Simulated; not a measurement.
# WSe2: an energy map of one atom, part 2 of 2

The task, for WSe2: map the energy of atom 2 (Se) over a plane.

DFT PBEsol, scalar-relativistic, plane waves, PAW. Earlier steps stand in the parts before.

## 10. Point p = 0.000, q = 0.600

Contents of input.yaml:

```yaml
crystal:
  lattice:
    - [3.2702526784, 0.0, 0.0]
    - [-1.6351263392, 2.8321218963, 0.0]
    - [0.0, 0.0, 16.6612170741]
  atoms:
    - { symbol: W, position: [0.0, 0.0, 0.0] }
    - { symbol: Se, position: [0.4392609773, 0.8785219547, 0.1003992715] }
    - { symbol: Se, position: [0.3333333333, 0.6666666667, 0.8996007285] }
basis:
  ecutwfc: 420
kpoints:
  mp_grid: { grid: [12, 12, 2] }
hamiltonian:
  xc: pbesol
scf:
  occupations: { method: gaussian, width: 0.05 }
output:
  forces: true
  stress: true
  eigenvalues: true
```

Command:

```bash
$ dft run input.yaml --threads 2 --pin off --max-ram 5120MiB --backend cpu --events-out ev --progress --plain --runs-dir out
```

What it wrote (excerpt; [...] marks lines left out):

```text
Warning: RAYON_NUM_THREADS=2 ignored (pool sized by the plan → 2); use --threads N
[...]
Pseudopotentials: kind: paw
Pseudopotential: W, paw, valence charge 14, recommended cutoff 420 eV (normal), W.paw
Pseudopotential: Se, paw, valence charge 16, recommended cutoff 420 eV (normal), Se.paw
Functional definition: PBEsol
[...]
Crystal: 3 atoms, lattice volume = 154.312 Å³
Basis set: ecut = 420 eV, 3067 PW (Γ), exchange–correlation on 48×48×240 points (8 copies of the dense FFT grid, shifted against one another)
Bands: 28, of which v1, the nominal top of the filled ones, is band 23 counted from 1 (22 counted from 0)
Symmetry: 2 space group operations
Space group: Cm (ITA 8), of the structure as read, at distance tolerance 5.4e-5 Å
k-points: 86 of 288 (time reversal used)
[...]
SCF iter   1: F=—  HF=-21105.577619 eV  |F-HF|=—  |Δ(HF+E_count)|=         —  Δρ=4.05e-3  dr2=5.35e-2  ethr=1.77e-3  ⟨swp⟩=8.7  Hψ=11895  notcnv=0
[...]
SCF iter   8: F=-21105.573497 eV  HF=-21105.573497 eV  |F-HF|=2.40e-8  |Δ(HF+E_count)|=   3.98e-7  Δρ=6.44e-6  dr2=3.25e-8  ethr=2.17e-10  ⟨swp⟩=7.3  Hψ=12843  notcnv=0
[...]
SCF converged after 8 iterations
Free energy (F): -21105.573497 eV
[...]
E sigma→0 (E₀):  -21105.573497 eV
Fermi energy:    2.526052 eV
[...]
--- Forces (eV/Å), atoms counted from 1 ---
  atom   1  W      0.00000000     3.33046029    -2.30467694
  atom   2  Se    -0.00000000    -2.88236005     2.43963136
  atom   3  Se    -0.00000000    -0.44810455    -0.13495443
[...]
--- Stress (GPa, compression-positive) ---
        3.523291       0.000000       0.000000
        0.000000      -1.042222      -4.227808
        0.000000      -4.227807       4.471545
  P = ⅓ Tr σ = 2.3175 GPa (23.175 kbar)
--- Band table (eV; the first three rows and the last of 86) ---
[... band rows left out ...]
[...]
```

Run time: 15 s. Hardware: 2 threads of Arm Neoverse V2, shared host; peak memory 0.56 GiB.

## 11. At p = -0.600, q = -0.300

Changes to input.yaml since step 10:

```diff
@@ -7,3 +7,3 @@
     - { symbol: W, position: [0.0, 0.0, 0.0] }
-    - { symbol: Se, position: [0.4392609773, 0.8785219547, 0.1003992715] }
+    - { symbol: Se, position: [0.09689745, 0.5607390227, 0.1003992715] }
     - { symbol: Se, position: [0.3333333333, 0.6666666667, 0.8996007285] }
```

Command:

```bash
$ dft run input.yaml --threads 2 --pin off --max-ram 5120MiB --backend cpu --events-out ev --progress --plain --runs-dir out
```

What it wrote (excerpt; [...] marks lines left out):

```text
[...]
SCF converged after 8 iterations
Free energy (F): -21105.364298 eV
[...]
E sigma→0 (E₀):  -21105.364298 eV
Fermi energy:    2.553026 eV
[...]
--- Forces (eV/Å), atoms counted from 1 ---
  atom   1  W     -3.08180593    -1.17234966    -2.70887256
  atom   2  Se     2.68884484     0.87923099     2.86248513
  atom   3  Se     0.39296676     0.29312597    -0.15360840
[...]
--- Stress (GPa, compression-positive) ---
        0.207798      -2.148306       3.987460
       -2.148306       2.644128       1.017940
        3.987458       1.017939       5.238347
  P = ⅓ Tr σ = 2.6968 GPa (26.968 kbar)
--- Band table (eV; the first three rows and the last of 148) ---
  k-point 0: bands = ["-72.0260", "-45.8941", "-45.8780", "-45.8363", "-45.8022", "-45.7766", "-45.7572", "-45.7553", "-45.7281", "-45.7184", "-45.7091", "-36.3919", "-36.2440", "-36.1583", "-13.1784", "-11.8740", "-4.5440", "-1.2120", "-0.6336", "-0.0760", "0.0768", "1.1575", "1.9617", [...]
[...]
```

It took 26 s on 2 threads of Arm Neoverse V2, shared host; peak memory 0.72 GiB.

## 12. p = -0.600, q = 0.300

Changes to input.yaml since step 11:

```diff
@@ -7,3 +7,3 @@
     - { symbol: W, position: [0.0, 0.0, 0.0] }
-    - { symbol: Se, position: [0.09689745, 0.5607390227, 0.1003992715] }
+    - { symbol: Se, position: [0.202825094, 0.7725943107, 0.1003992715] }
     - { symbol: Se, position: [0.3333333333, 0.6666666667, 0.8996007285] }
```

Command:

```bash
$ dft run input.yaml --threads 2 --pin off --max-ram 5120MiB --backend cpu --events-out ev --progress --plain --runs-dir out
```

What it wrote (excerpt; [...] marks lines left out):

```text
[...]
SCF converged after 9 iterations
Free energy (F): -21104.230367 eV
[...]
E sigma→0 (E₀):  -21104.230367 eV
Fermi energy:    2.797669 eV
[...]
--- Forces (eV/Å), atoms counted from 1 ---
  atom   1  W     -6.39054624     3.67973328    -7.07629418
  atom   2  Se     6.65533945    -3.89640718     7.24838858
  atom   3  Se    -0.26481034     0.21668459    -0.17210862
[...]
--- Stress (GPa, compression-positive) ---
        3.926276      -2.418077      12.018858
       -2.418077       1.792797      -7.143585
       12.018859      -7.143586      12.887792
  P = ⅓ Tr σ = 6.2023 GPa (62.023 kbar)
--- Band table (eV; the first three rows and the last of 148) ---
  k-point 0: bands = ["-71.9105", "-45.9395", "-45.9294", "-45.9050", "-45.8675", "-45.8406", "-45.6672", "-45.6596", "-45.6471", "-45.6244", "-45.6194", "-36.4994", "-36.1168", "-36.0032", "-13.1439", "-11.7947", "-4.4502", "-1.3509", "-0.8563", "-0.3333", "0.2643", "1.7266", "1.8903", [...]
[...]
```

Run time: 27 s. Hardware: 2 threads of Arm Neoverse V2, shared host; peak memory 0.72 GiB.

## 13. p = -0.300, q = -0.600

Changes to input.yaml since step 12:

```diff
@@ -7,3 +7,3 @@
     - { symbol: W, position: [0.0, 0.0, 0.0] }
-    - { symbol: Se, position: [0.202825094, 0.7725943107, 0.1003992715] }
+    - { symbol: Se, position: [0.1356696587, 0.4548113787, 0.1003992715] }
     - { symbol: Se, position: [0.3333333333, 0.6666666667, 0.8996007285] }
```

Command:

```bash
$ dft run input.yaml --threads 2 --pin off --max-ram 5120MiB --backend cpu --events-out ev --progress --plain --runs-dir out
```

What it wrote (excerpt; [...] marks lines left out):

```text
[...]
SCF converged after 9 iterations
Free energy (F): -21104.721977 eV
[...]
E sigma→0 (E₀):  -21104.721976 eV
Entropy (-TS):   -0.000003 eV (-0.001 meV/atom)
Fermi energy:    2.643383 eV
[...]
--- Forces (eV/Å), atoms counted from 1 ---
  atom   1  W     -0.50104716    -5.78285432    -5.16471998
  atom   2  Se     0.12127163     6.00831674     5.33429302
  atom   3  Se     0.37977682    -0.22547493    -0.16958058
[...]
--- Stress (GPa, compression-positive) ---
        0.366824      -1.755392      -0.448973
       -1.755392       4.252818      10.826810
       -0.448973      10.826810       9.559052
  P = ⅓ Tr σ = 4.7262 GPa (47.262 kbar)
--- Band table (eV; the first three rows and the last of 148) ---
[...]
```

Wall time 30 s (2 threads of Arm Neoverse V2, shared host); peak memory 0.72 GiB.

## 14. Point p = -0.300, q = 0.000

Changes to input.yaml since step 13:

```diff
@@ -7,3 +7,3 @@
     - { symbol: W, position: [0.0, 0.0, 0.0] }
-    - { symbol: Se, position: [0.1356696587, 0.4548113787, 0.1003992715] }
+    - { symbol: Se, position: [0.2415973027, 0.6666666667, 0.1003992715] }
     - { symbol: Se, position: [0.3333333333, 0.6666666667, 0.8996007285] }
```

Command:

```bash
$ dft run input.yaml --threads 2 --pin off --max-ram 5120MiB --backend cpu --events-out ev --progress --plain --runs-dir out
```

What it wrote (excerpt; [...] marks lines left out):

```text
Warning: RAYON_NUM_THREADS=2 ignored (pool sized by the plan → 2); use --threads N
[...]
Pseudopotentials: kind: paw
Pseudopotential: W, paw, valence charge 14, recommended cutoff 420 eV (normal), W.paw
Pseudopotential: Se, paw, valence charge 16, recommended cutoff 420 eV (normal), Se.paw
Functional definition: PBEsol
[...]
Crystal: 3 atoms, lattice volume = 154.312 Å³
Basis set: ecut = 420 eV, 3067 PW (Γ), exchange–correlation on 48×48×240 points (8 copies of the dense FFT grid, shifted against one another)
Bands: 28, of which v1, the nominal top of the filled ones, is band 23 counted from 1 (22 counted from 0)
Symmetry: 1 space group operations
Space group: P1 (ITA 1), of the structure as read, at distance tolerance 5.4e-5 Å
k-points: 148 of 288 (time reversal used)
[...]
SCF iter   1: F=—  HF=-21106.318620 eV  |F-HF|=—  |Δ(HF+E_count)|=         —  Δρ=3.60e-3  dr2=3.26e-2  ethr=1.77e-3  ⟨swp⟩=8.7  Hψ=20389  notcnv=0
[...]
SCF iter   8: F=-21106.318439 eV  HF=-21106.318439 eV  |F-HF|=1.96e-8  |Δ(HF+E_count)|=   1.55e-7  Δρ=4.12e-6  dr2=2.05e-8  ethr=2.17e-10  ⟨swp⟩=8.0  Hψ=19257  notcnv=0
[...]
SCF converged after 8 iterations
Free energy (F): -21106.318439 eV
[...]
E sigma→0 (E₀):  -21106.318439 eV
Fermi energy:    2.617450 eV
[...]
--- Forces (eV/Å), atoms counted from 1 ---
  atom   1  W     -2.78385668     0.43997571    -0.95455626
  atom   2  Se     2.68230935    -0.53614325     0.99491087
  atom   3  Se     0.10155238     0.09616857    -0.04033002
[...]
--- Stress (GPa, compression-positive) ---
        0.457888      -1.176479       4.482257
       -1.176479       0.542753      -1.098196
        4.482256      -1.098196       1.798007
  P = ⅓ Tr σ = 0.9329 GPa (9.329 kbar)
--- Band table (eV; the first three rows and the last of 148) ---
[... band rows left out ...]
[...]
```

Run time: 24 s. Hardware: 2 threads of Arm Neoverse V2, shared host; peak memory 0.72 GiB.

## 15. At p = -0.300, q = 0.600

Changes to input.yaml since step 14:

```diff
@@ -7,3 +7,3 @@
     - { symbol: W, position: [0.0, 0.0, 0.0] }
-    - { symbol: Se, position: [0.2415973027, 0.6666666667, 0.1003992715] }
+    - { symbol: Se, position: [0.3475249467, 0.8785219547, 0.1003992715] }
     - { symbol: Se, position: [0.3333333333, 0.6666666667, 0.8996007285] }
@@ -21 +21,5 @@
   eigenvalues: true
+  write_density: true
+  write_potential: true
+  elf: true
+  volumetric_format: npy
```

Command:

```bash
$ dft run input.yaml --threads 2 --pin off --max-ram 5120MiB --backend cpu --events-out ev --progress --plain --runs-dir out
```

What it wrote:

```text
[... 33 lines left out ...]
SCF 1 converged in 8 iterations: F = -21104.927843 eV  dr2 = 5.90e-8
WARN: The output density's exchange-correlation potential varies sharply where the density is thin. Do not read a vacuum level from v_tot or v_xc, or from such a field of the output density. On a cell that repeats whose density bears no net charge and no dipole along the vacuum's axis use v_es (v_loc + v_h of the components); under efield.dipole_correction with no amplitude use v_es + v_field, which holds any external_charges[].barrier, or the levels of the report's work_function block, which leave it out; under a non-zero efield.amplitude the vacuum is tilted and has no level; on a cell that repeats and bears such a dipole with no correction it is tilted too, and efield.dipole_correction with no amplitude gives each side of its ramp a level where efield: is served; in a cell that repeats whose density bears a net charge (total_charge, or a fill off its count) it is curved and has none; of a slab under crystal.periodic whose density bears no net charge use v_es, which has a level on each side, short of where the two are joined; of another it falls or rises all the way out and has none; of a slab beside external_charges read slab_vacuum_level instead, which it has where they leave it neutral. The grid or the basis barely resolves most such structure, and the values can differ between equally converged runs; as a rule a tighter scf.convergence.dr2_threshold does not remove it. Where the density itself ripples (under the LDA too) a higher basis.ecutwfc lessens it. The files hold the spikes' plane waves up to the density's cutoff. Files: v_tot_of_output_density and the like, and their columns of v_z.tsv (output.write_potential); v_xc_of_output_density and the like, and their columns of v_comp_z.tsv (output.write_potential_components). Measured: with its Gaussian average of σ = 0.25 Å subtracted twice, the exchange-correlation potential is over 0.1 eV at 269 of the grid points where the equally averaged density (valence and model cores) is under 1e-3 e/Å³, and 0.389 eV at the most among them, at an averaged density of 4.0e-8 e/Å³. See output.write_potential in the manual, Limitations
SCF converged after 8 iterations
Free energy (F): -21104.927843 eV
Harris-Foulkes:  -21104.927843 eV  (|F-HF|=3.24e-8)
Internal energy: -21104.927838 eV  (E = F + TS)
E sigma→0 (E₀):  -21104.927841 eV
Entropy (-TS):   -0.000005 eV (-0.002 meV/atom)
Fermi energy:    2.594848 eV
--- Per-component energies (eV) ---
  E_band       = -1340.985973
  E_kinetic    = 693.912111
  E_local      = -32731.871862  (includes V_loc(G=0)·N_el)
  E_nonlocal   = -1180.368465
  E_hartree    = 16003.409018
  E_xc         = -473.792754
  E_vxc        = -437.229863  (∫ρ·V_xc dr)
  E_paw        = -12172.356212  (= ΣΔE_a)
  E_vpaw       = 307.753423  (= ΣTr[D̂ρ^β])
  E_aug_tail   = -0.001262  (compensation charges beyond the density's cutoff)
  E_ewald      = 8753.902894
  E_core_change = 2.238693  (= ΣΔE_core)
  E_smearing   = -0.000005  (= −TS)
  E_closure    = -0.000000  (closes the sum)
  Σ components = -21104.927843   (vs F -21104.927843, Δ=0.00e0)
--- Forces (eV/Å), atoms counted from 1 ---
  atom   1  W     -3.90248844     3.25710592    -4.37184884
  atom   2  Se     4.25431722    -2.95066627     4.53792249
  atom   3  Se    -0.35186453    -0.30643745    -0.16611549
  max |Σ_I F_I| component: 4.18e-5 eV/Å
--- Stress (GPa, compression-positive) ---
        4.588928      -0.485201       7.999990
       -0.485201      -0.493373      -4.592488
        7.999992      -4.592487       8.169973
  P = ⅓ Tr σ = 4.0885 GPa (40.885 kbar)
--- Band table (eV; the first three rows and the last of 148) ---
  k-point 0: bands = ["-71.9764", "-45.9067", "-45.8958", "-45.8486", "-45.8287", "-45.7986", "-45.7205", "-45.7177", "-45.6959", "-45.6811", "-45.6741", "-36.4406", "-36.1830", "-36.0924", "-13.1645", "-11.8419", "-4.5071", "-1.2950", "-0.6408", "-0.3094", "0.2160", "1.3765", "1.9486", "2.9405", "4.2470", "5.3103", "5.9477", "6.4343"]
  k-point 1: bands = ["-71.9764", "-45.9067", "-45.8958", "-45.8486", "-45.8287", "-45.7986", "-45.7205", "-45.7177", "-45.6959", "-45.6811", "-45.6741", "-36.4406", "-36.1830", "-36.0924", "-13.1645", "-11.8419", "-4.5071", "-1.2950", "-0.6408", "-0.3094", "0.2159", "1.3765", "1.9486", "2.9405", "4.2470", "5.3108", "5.9564", "6.5030"]
  k-point 2: bands = ["-71.9757", "-45.9066", "-45.8956", "-45.8485", "-45.8287", "-45.7986", "-45.7204", "-45.7175", "-45.6959", "-45.6812", "-45.6739", "-36.4383", "-36.1877", "-36.1071", "-13.0649", "-11.7797", "-4.3833", "-1.4259", "-0.8144", "-0.3332", "0.1694", "1.2846", "1.5326", "3.1231", "4.1500", "5.0785", "5.9310", "6.5890"]
  k-point 147: bands = ["-71.9648", "-45.9035", "-45.8960", "-45.8479", "-45.8290", "-45.7968", "-45.7197", "-45.7130", "-45.6975", "-45.6818", "-45.6726", "-36.5055", "-36.3255", "-36.1496", "-11.2053", "-10.7748", "-4.8866", "-3.2100", "-2.1845", "-1.3159", "-0.8399", "0.2339", "1.7255", "4.1214", "4.6615", "4.9646", "6.5700", "6.8953"]
```

It took 36 s on 2 threads of Arm Neoverse V2, shared host; peak memory 0.71 GiB.

Density in a lattice plane of the grid's cell (edges 3.27 and 16.66 Å, at 0.333 of the third edge), which holds Se.

Ten even steps from '0' (0.00 e/Å³) to '9' (35.84 e/Å³):
```
000000
000191
000000
000000
000000
000000
000000
000000
000000
000000
000000
000000
000000
000000
000000
000000
000000
200008
000000
000000
```
Columns run along the first of these edges and rows up along the second, over one cell in 6 and 20 even steps from the bottom left corner. Atoms in the plane (fractional): Se at (0.88, 0.10), Se at (0.67, 0.90).

ELF in the same plane.

Ten even steps from '0' (0.00) to '9' (0.89):
```
414777
727617
606999
101787
000111
000000
000000
000000
000000
000000
000000
000000
000000
000000
100012
720178
971599
572571
742467
232222
```
Columns run along the first of these edges and rows up along the second, over one cell in 6 and 20 even steps from the bottom left corner. Atoms in the plane (fractional): Se at (0.88, 0.10), Se at (0.67, 0.90).

Both are smooth fields of the valence electrons: close to the nuclei they are not physical.

The highest ELF values outside the cores: 0.90 beside Se, off the lines to its neighbours, 0.9 Å from Se; 0.79 on the Se–W line, 0.8 Å from Se; 0.79 in the shell around Se, 0.8 Å from Se.

## 16. Results of the scan

Energy above the undisturbed cell in eV/cell; points alike by symmetry are filled in, and a dash was not computed:

| p \ q | -0.600 | -0.300 | 0.000 | 0.300 | 0.600 |
| --- | --- | --- | --- | --- | --- |
| -0.600 | 2.034 | 1.361 | 1.554 | 2.495 | 3.625 |
| -0.300 | 2.003 | – | 0.407 | – | 1.797 |
| 0.000 | 1.985 | – | 0.000 | – | 1.152 |
| 0.300 | 2.003 | – | 0.407 | – | 1.797 |
| 0.600 | 2.034 | 1.361 | 1.554 | 2.495 | 3.625 |

Pressure in GPa:

```
 p \ q  -0.600  -0.300  0.000  0.300  0.600
-0.600     4.3     2.7    3.6    6.2    9.2
-0.300     4.7       –    0.9      –    4.1
 0.000     4.9       –    0.0      –    2.3
 0.300     4.7       –    0.9      –    4.1
 0.600     4.3     2.7    3.6    6.2    9.2
```

Gap on the mesh in eV:

```
 p \ q  -0.600  -0.300  0.000  0.300  0.600
-0.600    0.00    0.59   0.57   0.50   0.00
-0.300    0.23       –   1.48      –   0.22
 0.000    0.82       –   1.69      –   0.93
 0.300    0.23       –   1.48      –   0.22
 0.600    0.00    0.59   0.57   0.50   0.00
```

Where the gap reads zero, the mesh chosen for the insulator is on the coarse side.

## 17. Outcome

The summary covers parts 1 to 2.

```
                                                  quantity                                                                                            value
                                             highest point                                                        3.625 eV/cell at (p, q) = (-0.600, 0.600)
                         lowest point away from the origin                                                                 0.407 eV/cell at (-0.300, 0.000)
step 5, run with xc lda, ecutwfc left out (against step 4)  converged; the pressure goes from 4.3 to 3.2 GPa; the largest force goes from 5.71 to 5.35 eV/Å
         step 8, run with n_extra_bands 4 (against step 7)                                                                                     0.0 meV/atom
```

The undisturbed cell is the lowest computed point. The gap on the mesh runs from 0.00 to 1.69 eV over the map. These runs have no spin-orbit coupling; with W it would split and shift bands. The cell holds empty space of several Å, a single layer or slab in vacuum, so volume, pressure and the long edge depend on that space.
